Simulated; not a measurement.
Write the native input for the program that does the following.

- Task: single point
- Functional: PBE
- Potentials or basis: built-in PAW
- Cutoff: 420 eV (not typed: the program's choice for these potentials)
- k mesh: 6 × 6 × 3
- Occupations: fermi-dirac, width 0.05 eV
- Spin: no spin polarisation

SiGe:

```
CELL_PARAMETERS angstrom
3.94350 0.00000 0.00000
-1.97175 3.41517 0.00000
0.00000 0.00000 6.45078
ATOMIC_POSITIONS crystal
Ge 0.33333 0.66667 0.00039
Ge 0.66667 0.33333 0.50039
Si 0.33333 0.66667 0.37461
Si 0.66667 0.33333 0.87461
```

The cell comes from a database or a generator and needn't be the stable form of this composition.

The cell isn't the ideal one: strained by +1 %.

The input as run:

input.yaml

```yaml
crystal:
  lattice:
    - [3.9434958116, 0.0, 0.0]
    - [-1.9717479058, 3.4151675525, 0.0]
    - [0.0, 0.0, 6.450783]
  atoms:
    - { symbol: Ge, position: [0.3333333333, 0.6666666667, 0.000392] }
    - { symbol: Ge, position: [0.6666666667, 0.3333333333, 0.500392] }
    - { symbol: Si, position: [0.3333333333, 0.6666666667, 0.374607] }
    - { symbol: Si, position: [0.6666666667, 0.3333333333, 0.874607] }
hamiltonian:
  xc: pbe
  pseudopotentials: { kind: paw }
kpoints:
  mp_grid: { grid: [6, 6, 3] }
scf:
  occupations: { method: fermi_dirac, width: 0.05 }
output:
  forces: true
  stress: true
  eigenvalues: true
```

Potentials or basis: built-in PAW.

Command:

```bash
$ dft run input.yaml --threads 2 --pin off --max-ram 5632MiB --backend cpu --events-out ev --progress --plain --runs-dir out
```

It gave:

```yaml
Pressure: 0.7 GPa
Largest_force: 0.089 eV/Å
Band_gap_on_the_k_mesh: 0.31 eV, direct
```

Caveat: odd divisions of the mesh miss points on the zone boundary, where band edges often lie, so the gap on the mesh can be too wide.

Run time: 0.69 s on 2 threads of Intel(R) Xeon(R) 6975P-C (Granite Rapids), with other jobs on the host, peak memory 0.38 GiB.
